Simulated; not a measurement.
# Ti3GeC2: one candidate structure, part 3 of 4

Where does Ti3GeC2 go from the start given, structure listed in a database for this formula (P6_3/mmc, No. 194)?

DFT PBEsol, scalar-relativistic, plane waves, PAW. Earlier steps stand in the parts before.

## (4) Full relaxation

File input.yaml:

```yaml
crystal:
  lattice:
    - [3.0679847862, 0.0, 0.0]
    - [-1.5339923931, 2.6569527633, 0.0]
    - [0.0, 0.0, 17.6514478224]
  atoms:
    - { symbol: Ti, position: [0.6666666667, 0.3333333333, 0.8669540203] }
    - { symbol: Ti, position: [0.3333333333, 0.6666666667, 0.1330459797] }
    - { symbol: Ti, position: [0.3333333333, 0.6666666667, 0.3669540203] }
    - { symbol: Ti, position: [0.6666666667, 0.3333333333, 0.6330459797] }
    - { symbol: Ti, position: [0.0, 0.0, 0.0] }
    - { symbol: Ti, position: [0.0, 0.0, 0.5] }
    - { symbol: Ge, position: [0.0, 0.0, 0.75] }
    - { symbol: Ge, position: [0.0, 0.0, 0.25] }
    - { symbol: C, position: [0.6666666667, 0.3333333333, 0.4283694524] }
    - { symbol: C, position: [0.3333333333, 0.6666666667, 0.5716305476] }
    - { symbol: C, position: [0.3333333333, 0.6666666667, 0.9283694524] }
    - { symbol: C, position: [0.6666666667, 0.3333333333, 0.0716305476] }
basis:
  ecutwfc: 420
kpoints:
  mp_grid: { grid: [12, 12, 2] }
hamiltonian:
  xc: pbesol
scf:
  occupations: { method: gaussian, width: 0.1 }
output:
  forces: true
  stress: true
  eigenvalues: true
relax:
  adjacent_minimum: "off"
  f_tol: 0.01
  max_steps: 80
  cell: { stress_tol: 0.05 }
```

On the command line:

```console
dft run input.yaml --threads 1 --pin off --max-ram 2560MiB --backend cpu --events-out ev --progress --plain --runs-dir out
```

The program printed:

```text
Warning: RAYON_NUM_THREADS=1 ignored (pool sized by the plan → 1); use --threads N
Engine: dft, aarch64-unknown-linux-gnu
Pseudopotentials: kind: paw
Pseudopotential: Ti, paw, valence charge 12, recommended cutoff 420 eV (normal), Ti.paw
Pseudopotential: Ge, paw, valence charge 14, recommended cutoff 420 eV (normal), Ge.paw
Pseudopotential: C, paw, valence charge 4, recommended cutoff 420 eV (normal), C.paw
Functional definition: PBEsol
  exchange = pbesol_x
  correlation = pbesol_c
Crystal: 12 atoms, lattice volume = 143.886 Å³
Basis set: ecut = 420 eV, 2795 PW (Γ), exchange–correlation on 48×48×240 points (8 copies of the dense FFT grid, shifted against one another)
Bands: 70, of which v1, the nominal top of the filled ones, is band 58 counted from 1 (57 counted from 0)
Symmetry: 24 space group operations
Space group: P63/mmc (ITA 194), of the structure as read, at distance tolerance 5.2e-5 Å
k-points: 38 of 288
Non-local potential: Ti, projectors of the file, l = 0: 3, l = 1: 2, l = 2: 3, l = 3: 1
Non-local potential: Ge, projectors of the file, l = 0: 2, l = 1: 2, l = 2: 3, l = 3: 1
Non-local potential: C, projectors of the file, l = 0: 2, l = 1: 2, l = 2: 1
PAW form: soft (Blöchl's): semilocal exchange-correlation on the pseudo side does not see the compensation charge
PAW frozen core: Ti, regenerated for the run's functional, and the local potential with it (the file was generated under x = pbe(κ = 0.804, μ = 0.2195149727645171), c = pbe(β = 0.06672455060314922))
PAW frozen core: Ge, regenerated for the run's functional, and the local potential with it (the file was generated under x = pbe(κ = 0.804, μ = 0.2195149727645171), c = pbe(β = 0.06672455060314922))
PAW frozen core: C, regenerated for the run's functional, and the local potential with it (the file was generated under x = pbe(κ = 0.804, μ = 0.2195149727645171), c = pbe(β = 0.06672455060314922))
PAW one-centre angular grid: Ti, 590 points (default); XC on 64 Gauss nodes
PAW one-centre angular grid: Ge, 590 points (default); XC on 64 Gauss nodes
PAW one-centre angular grid: C, 110 points (default); XC on 64 Gauss nodes
Initial density: superposition of atomic densities (neutral atoms: chi_scale 0, normalization atom), corrected by the library's trained network
Initial wavefunctions: pseudopotential atomic-orbital guess
Functional: x = pbesol(κ = 0.804, μ = 0.12345679012345678), c = pbesol(β = 0.046)
SCF iter   1: F=—  HF=-24348.439326 eV  |F-HF|=—  |Δ(HF+E_count)|=         —  Δρ=6.43e-3  dr2=9.21e-2  ethr=1.77e-3  ⟨swp⟩=4.8  Hψ=9899  notcnv=0
preconditioner: auto → Kerker (q_TF=auto, 2.632 Å⁻¹)  [metal: Δε(μ)=0.017 eV  Ē_g=12.080 eV  σ=0.100 eV  W_gap=0.10  n_scr=56 (ndim 8)  ℏωp=25.5 eV  f_vac=0.000  D(μ)=4.89/eV (n_scr^D=42)]
SCF iter   2: F=—  HF=-24348.421855 eV  |F-HF|=—  |Δ(HF+E_count)|=   1.75e-2  Δρ=2.94e-3  dr2=3.13e-2  ethr=7.94e-5  ⟨swp⟩=2.0  Hψ=3296  notcnv=0
SCF iter   3: F=—  HF=-24348.416659 eV  |F-HF|=—  |Δ(HF+E_count)|=   5.20e-3  Δρ=8.99e-4  dr2=9.24e-3  ethr=2.70e-5  ⟨swp⟩=2.1  Hψ=3031  notcnv=0
SCF iter   4: F=—  HF=-24348.415621 eV  |F-HF|=—  |Δ(HF+E_count)|=   1.04e-3  Δρ=3.30e-4  dr2=1.42e-3  ethr=7.97e-6  ⟨swp⟩=2.2  Hψ=3247  notcnv=0
SCF iter   5: F=—  HF=-24348.415394 eV  |F-HF|=—  |Δ(HF+E_count)|=   2.27e-4  Δρ=1.44e-4  dr2=6.67e-5  ethr=1.22e-6  ⟨swp⟩=2.0  Hψ=3747  notcnv=0
SCF iter   6: F=—  HF=-24348.415429 eV  |F-HF|=—  |Δ(HF+E_count)|=   3.57e-5  Δρ=7.09e-5  dr2=7.79e-6  ethr=5.75e-8  ⟨swp⟩=2.0  Hψ=3738  notcnv=0
SCF iter   7: F=—  HF=-24348.415428 eV  |F-HF|=—  |Δ(HF+E_count)|=   1.11e-6  Δρ=1.50e-5  dr2=6.22e-7  ethr=6.71e-9  ⟨swp⟩=2.0  Hψ=3238  notcnv=0
SCF iter   8: F=-24348.415428 eV  HF=-24348.415428 eV  |F-HF|=2.76e-8  |Δ(HF+E_count)|=   9.78e-8  Δρ=4.94e-6  dr2=4.29e-8  ethr=8.62e-11  ⟨swp⟩=9.1  Hψ=10065  notcnv=0
SCF 1 converged in 8 iterations: F = -24348.415428 eV  dr2 = 4.29e-8
relax step   1: F+E_penalty+E_count = -24348.41542808 eV  Δ(F+E_penalty+E_count) = +0.000e0 eV  max|allowed force component| = 9.736e-2 eV/Å  Δτ_max = 0.0000 Å  P = -0.041 GPa  Ω = 143.886 Å³  (8 SCF iters, dr2 threshold 1.00e-7 eV, accepted)
Crystal: 12 atoms, lattice volume = 144.138 Å³
Initial density: handed on by an earlier stage of this run
Initial wavefunctions: those handed on with the density
iter 1 solved again at ethr=5.71e-6 eV; its pass at ethr=3.10e-3 eV (dr2=6.63e-3 eV) is discarded
SCF iter   1: F=—  HF=-24348.417599 eV  |F-HF|=—  |Δ(HF+E_count)|=         —  Δρ=1.08e-3  dr2=6.35e-3  ethr=5.71e-6  ⟨swp⟩=2.1  Hψ=12156  notcnv=0
preconditioner: auto → Kerker (q_TF=auto, 2.631 Å⁻¹)  [metal: Δε(μ)=0.029 eV  Ē_g=12.141 eV  σ=0.100 eV  W_gap=0.16  n_scr=56 (ndim 8)  ℏωp=25.5 eV  f_vac=0.000  D(μ)=4.98/eV (n_scr^D=44)]
SCF iter   2: F=—  HF=-24348.417219 eV  |F-HF|=—  |Δ(HF+E_count)|=   3.79e-4  Δρ=5.73e-4  dr2=2.70e-3  ethr=5.47e-6  ⟨swp⟩=1.0  Hψ=2660  notcnv=0
SCF iter   3: F=—  HF=-24348.416957 eV  |F-HF|=—  |Δ(HF+E_count)|=   2.62e-4  Δρ=2.15e-4  dr2=2.97e-4  ethr=2.32e-6  ⟨swp⟩=1.7  Hψ=2726  notcnv=0
SCF iter   4: F=—  HF=-24348.417002 eV  |F-HF|=—  |Δ(HF+E_count)|=   4.44e-5  Δρ=8.66e-5  dr2=3.82e-5  ethr=2.56e-7  ⟨swp⟩=2.0  Hψ=3342  notcnv=0
SCF iter   5: F=—  HF=-24348.416997 eV  |F-HF|=—  |Δ(HF+E_count)|=   5.40e-6  Δρ=3.53e-5  dr2=1.28e-6  ethr=3.29e-8  ⟨swp⟩=2.0  Hψ=3383  notcnv=0
SCF iter   6: F=-24348.416996 eV  HF=-24348.416996 eV  |F-HF|=1.26e-7  |Δ(HF+E_count)|=   1.51e-7  Δρ=6.74e-6  dr2=1.46e-7  ethr=9.42e-10  ⟨swp⟩=6.2  Hψ=9647  notcnv=0
SCF 2 converged in 6 iterations: F = -24348.416996 eV  dr2 = 1.46e-7
relax step   2: F+E_penalty+E_count = -24348.41699625 eV  Δ(F+E_penalty+E_count) = -1.568e-3 eV  max|allowed force component| = 3.261e-2 eV/Å  Δτ_max = 0.0075 Å  P = -0.197 GPa  Ω = 144.138 Å³  energy of the carried Pulay correction = -2.481e-4 eV  (6 SCF iters, dr2 threshold 1.09e-6 eV, accepted)
Crystal: 12 atoms, lattice volume = 144.035 Å³
iter 1 solved again at ethr=3.15e-7 eV; its pass at ethr=3.10e-3 eV (dr2=3.66e-4 eV) is discarded
SCF iter   1: F=—  HF=-24348.418017 eV  |F-HF|=—  |Δ(HF+E_count)|=         —  Δρ=2.59e-4  dr2=3.47e-4  ethr=3.15e-7  ⟨swp⟩=2.2  Hψ=12083  notcnv=0
preconditioner: auto → Kerker (q_TF=auto, 2.632 Å⁻¹)  [metal: Δε(μ)=0.010 eV  Ē_g=12.140 eV  σ=0.100 eV  W_gap=0.06  n_scr=56 (ndim 8)  ℏωp=25.5 eV  f_vac=0.000  D(μ)=4.99/eV (n_scr^D=44)]
SCF iter   2: F=—  HF=-24348.418019 eV  |F-HF|=—  |Δ(HF+E_count)|=   1.90e-6  Δρ=1.29e-4  dr2=1.22e-4  ethr=2.99e-7  ⟨swp⟩=1.3  Hψ=2683  notcnv=0
SCF iter   3: F=—  HF=-24348.418005 eV  |F-HF|=—  |Δ(HF+E_count)|=   1.37e-5  Δρ=5.76e-5  dr2=2.23e-5  ethr=1.05e-7  ⟨swp⟩=1.6  Hψ=2800  notcnv=0
SCF iter   4: F=—  HF=-24348.418002 eV  |F-HF|=—  |Δ(HF+E_count)|=   2.96e-6  Δρ=1.86e-5  dr2=2.27e-6  ethr=1.92e-8  ⟨swp⟩=2.0  Hψ=3252  notcnv=0
iter 5 did not close the SCF: its close was put off for the readings that it lacked (scf_convergence_deferred on its scf_iter line)
SCF iter   5: F=-24348.418002 eV  HF=-24348.418002 eV  |F-HF|=8.67e-8  |Δ(HF+E_count)|=   3.61e-7  Δρ=9.43e-6  dr2=1.16e-7  ethr=1.95e-9  ⟨swp⟩=2.0  Hψ=3945  notcnv=0
SCF iter   6: F=-24348.418002 eV  HF=-24348.418002 eV  |F-HF|=3.43e-8  |Δ(HF+E_count)|=   2.08e-8  Δρ=3.51e-6  dr2=2.18e-8  ethr=1.00e-10  ⟨swp⟩=1.4  Hψ=6918  notcnv=0
SCF 3 converged in 6 iterations: F = -24348.418002 eV  dr2 = 2.18e-8
relax step   3: F+E_penalty+E_count = -24348.41800158 eV  Δ(F+E_penalty+E_count) = -1.005e-3 eV  max|allowed force component| = 1.956e-2 eV/Å  Δτ_max = 0.0009 Å  P = -0.037 GPa  Ω = 144.035 Å³  energy of the carried Pulay correction = -1.472e-4 eV  (6 SCF iters, dr2 threshold 1.20e-6 eV, accepted)
Crystal: 12 atoms, lattice volume = 144.012 Å³
iter 1 solved again at ethr=1.97e-8 eV; its pass at ethr=3.10e-3 eV (dr2=2.28e-5 eV) is discarded
SCF iter   1: F=—  HF=-24348.418042 eV  |F-HF|=—  |Δ(HF+E_count)|=         —  Δρ=7.78e-5  dr2=2.06e-5  ethr=1.97e-8  ⟨swp⟩=2.0  Hψ=10263  notcnv=0
preconditioner: auto → Kerker (q_TF=auto, 2.632 Å⁻¹)  [metal: Δε(μ)=0.011 eV  Ē_g=12.142 eV  σ=0.100 eV  W_gap=0.06  n_scr=56 (ndim 8)  ℏωp=25.5 eV  f_vac=0.000  D(μ)=5.00/eV (n_scr^D=44)]
SCF iter   2: F=—  HF=-24348.418065 eV  |F-HF|=—  |Δ(HF+E_count)|=   2.29e-5  Δρ=4.03e-5  dr2=8.01e-6  ethr=1.77e-8  ⟨swp⟩=1.6  Hψ=2703  notcnv=0
SCF iter   3: F=—  HF=-24348.418063 eV  |F-HF|=—  |Δ(HF+E_count)|=   1.46e-6  Δρ=1.27e-5  dr2=1.13e-6  ethr=6.91e-9  ⟨swp⟩=2.0  Hψ=3114  notcnv=0
SCF iter   4: F=—  HF=-24348.418063 eV  |F-HF|=—  |Δ(HF+E_count)|=   1.55e-7  Δρ=4.58e-6  dr2=1.57e-7  ethr=9.78e-10  ⟨swp⟩=2.0  Hψ=3309  notcnv=0
iter 5 did not close the SCF: its close was put off for the readings that it lacked (scf_convergence_deferred on its scf_iter line)
SCF iter   5: F=-24348.418063 eV  HF=-24348.418063 eV  |F-HF|=8.26e-9  |Δ(HF+E_count)|=   1.86e-8  Δρ=1.25e-6  dr2=8.64e-9  ethr=1.36e-10  ⟨swp⟩=1.9  Hψ=2817  notcnv=0
SCF iter   6: F=-24348.418063 eV  HF=-24348.418063 eV  |F-HF|=8.15e-10  |Δ(HF+E_count)|=   1.22e-9  Δρ=5.77e-7  dr2=5.07e-10  ethr=7.45e-12  ⟨swp⟩=2.0  Hψ=8338  notcnv=0
SCF 4 converged in 6 iterations: F = -24348.418063 eV  dr2 = 5.07e-10
relax step   4: F+E_penalty+E_count = -24348.41806303 eV  Δ(F+E_penalty+E_count) = -6.145e-5 eV  max|allowed force component| = 6.317e-3 eV/Å  Δτ_max = 0.0007 Å  P = +0.004 GPa  Ω = 144.012 Å³  energy of the carried Pulay correction = -1.246e-4 eV  (6 SCF iters, dr2 threshold 2.39e-8 eV, accepted)
Initial wavefunctions: pseudopotential atomic-orbital guess (no wavefunctions were taken with the density)
iter 1 solved again at ethr=2.94e-8 eV; its pass at ethr=3.10e-3 eV (dr2=3.41e-5 eV) is discarded
SCF iter   1: F=—  HF=-24348.418082 eV  |F-HF|=—  |Δ(HF+E_count)|=         —  Δρ=2.79e-4  dr2=2.31e-6  ethr=2.94e-8  ⟨swp⟩=3.5  Hψ=16173  notcnv=0
preconditioner: auto → Kerker (q_TF=auto, 2.632 Å⁻¹)  [metal: Δε(μ)=0.012 eV  Ē_g=12.142 eV  σ=0.100 eV  W_gap=0.07  n_scr=56 (ndim 8)  ℏωp=25.5 eV  f_vac=0.000  D(μ)=5.00/eV (n_scr^D=44)]
SCF iter   2: F=—  HF=-24348.418178 eV  |F-HF|=—  |Δ(HF+E_count)|=   9.55e-5  Δρ=1.42e-4  dr2=5.97e-7  ethr=1.99e-9  ⟨swp⟩=1.1  Hψ=2676  notcnv=0
SCF iter   3: F=—  HF=-24348.418188 eV  |F-HF|=—  |Δ(HF+E_count)|=   1.06e-5  Δρ=6.37e-7  dr2=5.36e-10  ethr=5.14e-10  ⟨swp⟩=1.3  Hψ=2680  notcnv=0
iter 4 did not close the SCF: its close was put off for the readings that it lacked (scf_convergence_deferred on its scf_iter line)
SCF iter   4: F=-24348.418188 eV  HF=-24348.418188 eV  |F-HF|=2.18e-11  |Δ(HF+E_count)|=  5.75e-10  Δρ=2.60e-7  dr2=7.36e-11  ethr=1.00e-12  ⟨swp⟩=2.0  Hψ=4098  notcnv=0
iter 5 did not close the SCF: its close was put off for the readings that it lacked (scf_convergence_deferred on its scf_iter line)
SCF iter   5: F=-24348.418188 eV  HF=-24348.418188 eV  |F-HF|=7.28e-12  |Δ(HF+E_count)|=  7.28e-12  Δρ=9.89e-8  dr2=1.89e-11  ethr=1.00e-12  ⟨swp⟩=1.0  Hψ=2660  notcnv=0
iter 6 did not close the SCF: its close was put off for the readings that it lacked (scf_convergence_deferred on its scf_iter line)
SCF iter   6: F=-24348.418188 eV  HF=-24348.418188 eV  |F-HF|=7.28e-12  |Δ(HF+E_count)|=  7.28e-12  Δρ=3.92e-8  dr2=4.91e-12  ethr=1.00e-12  ⟨swp⟩=1.0  Hψ=2660  notcnv=0
iter 7 did not close the SCF: its close was put off for the readings that it lacked (scf_convergence_deferred on its scf_iter line)
SCF iter   7: F=-24348.418188 eV  HF=-24348.418188 eV  |F-HF|=3.64e-12  |Δ(HF+E_count)|=  3.64e-12  Δρ=1.18e-8  dr2=1.12e-12  ethr=1.00e-12  ⟨swp⟩=1.0  Hψ=2660  notcnv=0
SCF iter   8: F=-24348.418188 eV  HF=-24348.418188 eV  |F-HF|=3.64e-12  |Δ(HF+E_count)|=  3.64e-12  Δρ=2.95e-9  dr2=9.68e-14  ethr=1.00e-12  ⟨swp⟩=2.3  Hψ=5856  notcnv=0
SCF 5 converged in 8 iterations: F = -24348.418188 eV  dr2 = 9.68e-14
relax step   5: F+E_penalty+E_count = -24348.41818849 eV  Δ(F+E_penalty+E_count) = -1.255e-4 eV  max|allowed force component| = 6.275e-3 eV/Å  Δτ_max = 0.0000 Å  P = +0.005 GPa  Ω = 144.012 Å³  stress off target by 1.16e-2 GPa  SCF on the basis re-selected at this cell (its energy is not comparable with the rows above)  (8 SCF iters)
basis re-selected at this cell: Δ(F+E_penalty+E_count) = -1.255e-4 eV, ΔP = +0.001 GPa vs the last step (what re-selecting the basis moved, of the pressure what is left beyond the Pulay correction that the steps carried, after the strain that the cell walked since its last selection, with what the two solves' SCF thresholds leave and, on support functions, any second-order correction that the steps lacked; it is no measure of the basis error at this ecutwfc). This SCF's stress stands 1.16e-2 GPa from its target on what of the cell is left free (relax.cell.stress_tol is 5.00e-2 GPa) and its largest allowed force component is 6.28e-3 eV/Å (relax.f_tol is 1.00e-2 eV/Å): within both
SCF converged after 8 iterations
Free energy (F): -24348.418188 eV
Harris-Foulkes:  -24348.418188 eV  (|F-HF|=3.64e-12)
Internal energy: -24348.393200 eV  (E = F + TS)
E sigma→0 (E₀):  -24348.405694 eV
Entropy (-TS):   -0.024988 eV (-2.082 meV/atom)
Fermi energy:    14.606299 eV
--- Per-component energies (eV) ---
  E_band       = -873.674149
  E_kinetic    = 2228.661906
  E_local      = -8712.410502  (includes V_loc(G=0)·N_el)
  E_nonlocal   = 990.884267
  E_hartree    = 3699.964907
  E_xc         = -934.842789
  E_vxc        = -1114.320153  (∫ρ·V_xc dr)
  E_paw        = -10467.958566  (= ΣΔE_a)
  E_vpaw       = -1666.420994  (= ΣTr[D̂ρ^β])
  E_aug_tail   = 0.001511  (compensation charges beyond the density's cutoff)
  E_ewald      = -11155.450515
  E_core_change = 2.756580  (= ΣΔE_core)
  E_smearing   = -0.024988  (= −TS)
  E_closure    = -0.000000  (closes the sum)
  Σ components = -24348.418188   (vs F -24348.418188, Δ=0.00e0)
--- Forces (eV/Å), atoms counted from 1 ---
  atom   1  Ti    -0.00000000     0.00000000     0.00414858
  atom   2  Ti    -0.00000000    -0.00000000    -0.00414858
  atom   3  Ti    -0.00000000    -0.00000000     0.00414858
  atom   4  Ti     0.00000000     0.00000000    -0.00414858
  atom   5  Ti    -0.00000000     0.00000000     0.00000000
  atom   6  Ti    -0.00000000     0.00000000     0.00000000
  atom   7  Ge    -0.00000000    -0.00000000     0.00000000
  atom   8  Ge     0.00000000     0.00000000    -0.00000000
  atom   9  C     -0.00000000     0.00000000    -0.00627515
  atom  10  C      0.00000000    -0.00000000     0.00627515
  atom  11  C     -0.00000000    -0.00000000    -0.00627515
  atom  12  C     -0.00000000     0.00000000     0.00627515
  max |Σ_I F_I| component: 9.25e-17 eV/Å
--- Stress (GPa, compression-positive) ---
        0.001489       0.000000       0.000000
        0.000000       0.001489       0.000000
        0.000000       0.000000       0.011597
  P = ⅓ Tr σ = 0.0049 GPa (0.049 kbar)
--- Band table (eV; the first three rows and the last of 38) ---
  k-point 0: bands = ["-41.8993", "-41.8990", "-41.8848", "-41.8845", "-41.7564", "-41.7564", "-18.5554", "-18.5497", "-18.3657", "-18.3559", "-18.0993", "-18.0993", "-18.0992", "-18.0992", "-18.0928", "-18.0928", "-18.0927", "-18.0927", "-18.0473", "-18.0433", "-17.9606", "-17.9606", "-17.9606", "-17.9606", "-9.8206", "-9.8206", "-9.8206", "-9.8206", "-9.6979", "-9.6979", "-9.6935", "-9.6935", "-9.6935", "-9.6935", "2.2709", "2.5577", "2.9054", "3.6970", "4.0575", "4.7148", "8.4693", "9.1702", "10.3344", "11.5979", "11.5979", "11.6146", "11.6146", "11.8043", "12.0255", "12.8246", "12.8246", "12.8721", "12.8721", "13.1534", "14.9925", "15.0537", "15.0537", "15.0765", "15.0765", "15.1695", "16.0039", "16.0039", "16.0827", "16.0827", "16.1511", "16.1511", "16.1557", "16.1557", "17.1745", "17.1745"]
  k-point 1: bands = ["-41.8991", "-41.8991", "-41.8847", "-41.8847", "-41.7564", "-41.7564", "-18.5526", "-18.5526", "-18.3607", "-18.3607", "-18.0992", "-18.0992", "-18.0992", "-18.0992", "-18.0928", "-18.0928", "-18.0928", "-18.0928", "-18.0453", "-18.0453", "-17.9606", "-17.9606", "-17.9606", "-17.9606", "-9.8206", "-9.8206", "-9.8206", "-9.8206", "-9.6979", "-9.6979", "-9.6935", "-9.6935", "-9.6935", "-9.6935", "2.3716", "2.3716", "3.2586", "3.2586", "4.4679", "4.4679", "8.7602", "8.7602", "10.9378", "10.9378", "11.6062", "11.6062", "11.6062", "11.6062", "12.7757", "12.7757", "12.8483", "12.8483", "12.8483", "12.8483", "15.0650", "15.0650", "15.0650", "15.0650", "15.0892", "15.0892", "16.0608", "16.0608", "16.0608", "16.0608", "16.1339", "16.1339", "16.1339", "16.1339", "17.2008", "17.2008"]
  k-point 2: bands = ["-41.8952", "-41.8949", "-41.8815", "-41.8812", "-41.7538", "-41.7538", "-18.5455", "-18.5400", "-18.3650", "-18.3558", "-18.1294", "-18.1284", "-18.1234", "-18.1229", "-18.1071", "-18.1070", "-18.0987", "-18.0985", "-18.0400", "-18.0370", "-17.9823", "-17.9822", "-17.9645", "-17.9645", "-9.8214", "-9.8214", "-9.8157", "-9.8157", "-9.6959", "-9.6959", "-9.6948", "-9.6948", "-9.6941", "-9.6941", "2.4095", "2.6792", "3.0425", "3.8068", "4.1166", "4.7419", "8.6309", "9.3051", "10.2406", "11.3519", "11.6469", "11.6537", "11.6624", "11.8536", "11.9831", "12.5474", "12.8058", "12.8087", "12.8465", "13.1375", "14.8255", "14.8684", "14.9355", "15.1263", "15.1687", "15.2312", "15.5284", "15.7848", "15.8268", "15.9606", "16.1730", "16.2584", "16.3201", "16.3731", "17.1313", "17.1913"]
  k-point 37: bands = ["-41.8287", "-41.8287", "-41.8285", "-41.8285", "-41.7145", "-41.7145", "-18.4256", "-18.4256", "-18.4186", "-18.4186", "-18.4177", "-18.4177", "-18.3406", "-18.3406", "-18.3348", "-18.3348", "-18.3325", "-18.3325", "-18.1378", "-18.1378", "-18.1363", "-18.1363", "-18.0723", "-18.0723", "-9.7873", "-9.7873", "-9.7853", "-9.7853", "-9.7199", "-9.7199", "-9.7166", "-9.7166", "-9.6489", "-9.6489", "4.8824", "4.8824", "4.8826", "4.8826", "7.7891", "7.7891", "9.9788", "9.9788", "10.4017", "10.4017", "10.6746", "10.6746", "10.8799", "10.8799", "11.1463", "11.1463", "11.6889", "11.6889", "11.9476", "11.9476", "12.2450", "12.2450", "12.4620", "12.4620", "14.7075", "14.7075", "15.7133", "15.7133", "16.3998", "16.3998", "16.8166", "16.8166", "16.9906", "16.9906", "17.0339", "17.0339"]
--- Relaxed structure (4 steps of the walk, 4 accepted, 1 SCFs on fresh bases) ---
  F+E_penalty+E_count = -24348.41818849 eV   max|allowed force component| = 6.275e-3 eV/Å   (the final SCF, on the basis selected at the relaxed cell)
  cell:  # Å, volume = 144.0123 Å³
    - [3.06418846870665, 0.0, 0.0]
    - [-1.532094234353325, 2.6536650558832977, 0.0]
    - [0.0, 0.0, 17.71078829027813]
  atoms:
    - { symbol: Ti, position: [0.6666666666666666, 0.3333333333333333, 0.8673623778408185] }
    - { symbol: Ti, position: [0.3333333333333333, 0.6666666666666666, 0.13263762215918162] }
    - { symbol: Ti, position: [0.3333333333333333, 0.6666666666666666, 0.36736237784081843] }
    - { symbol: Ti, position: [0.6666666666666666, 0.3333333333333333, 0.6326376221591816] }
    - { symbol: Ti, position: [-4.1150247013899014e-35, -6.22930173553558e-36, 2.04742822117524e-21] }
    - { symbol: Ti, position: [-5.188187128011277e-35, 1.415750394439905e-35, 0.5000000000000001] }
    - { symbol: Ge, position: [8.970081284160622e-35, -4.298218197519552e-34, 0.7500000000000001] }
    - { symbol: Ge, position: [-6.107331573300996e-36, 5.60825922917461e-34, 0.25000000000000006] }
    - { symbol: C, position: [0.6666666666666666, 0.3333333333333333, 0.42844312602516677] }
    - { symbol: C, position: [0.3333333333333333, 0.6666666666666666, 0.5715568739748332] }
    - { symbol: C, position: [0.3333333333333333, 0.6666666666666666, 0.9284431260251668] }
    - { symbol: C, position: [0.6666666666666666, 0.3333333333333333, 0.07155687397483328] }
```

Run time: 1.9 min. Hardware: 1 thread of Arm Neoverse V2, shared host; peak memory 0.61 GiB.

The steps of the relaxation:

| step | energy from step 1 (eV/cell) | largest force component (eV/Å) | pressure (GPa) | volume (Å³) |
| --- | --- | --- | --- | --- |
| 1 | 0.0000 | 0.0974 | -0.04 | 143.89 |
| 2 | -0.0016 | 0.0326 | -0.20 | 144.14 |
| 3 | -0.0026 | 0.0196 | -0.04 | 144.04 |
| 4 | -0.0026 | 0.0063 | 0.00 | 144.01 |
| 5 | -0.0028 | 0.0063 | 0.00 | 144.01 |

Step 1 is the start. Step 5 repeats the geometry before it on a plane-wave basis chosen anew for that cell, so its energy need not be comparable with the rows above.

|  | before | after | change |
| --- | --- | --- | --- |
| a (Å) | 3.068 | 3.064 | -0.1 % |
| b (Å) | 3.068 | 3.064 | -0.1 % |
| c (Å) | 17.651 | 17.711 | +0.3 % |
| volume (Å³/atom) | 11.99 | 12.00 | +0.1 % |
| shortest distance (Å) | 2.077 | 2.074 | -0.1 % |
| space group (0.01 Å) | P6_3/mmc | P6_3/mmc | same |

Forces and stress were held to the start's 24 operations: a distortion of lower symmetry was not tested.

(Part 3 of 4 ends here.)
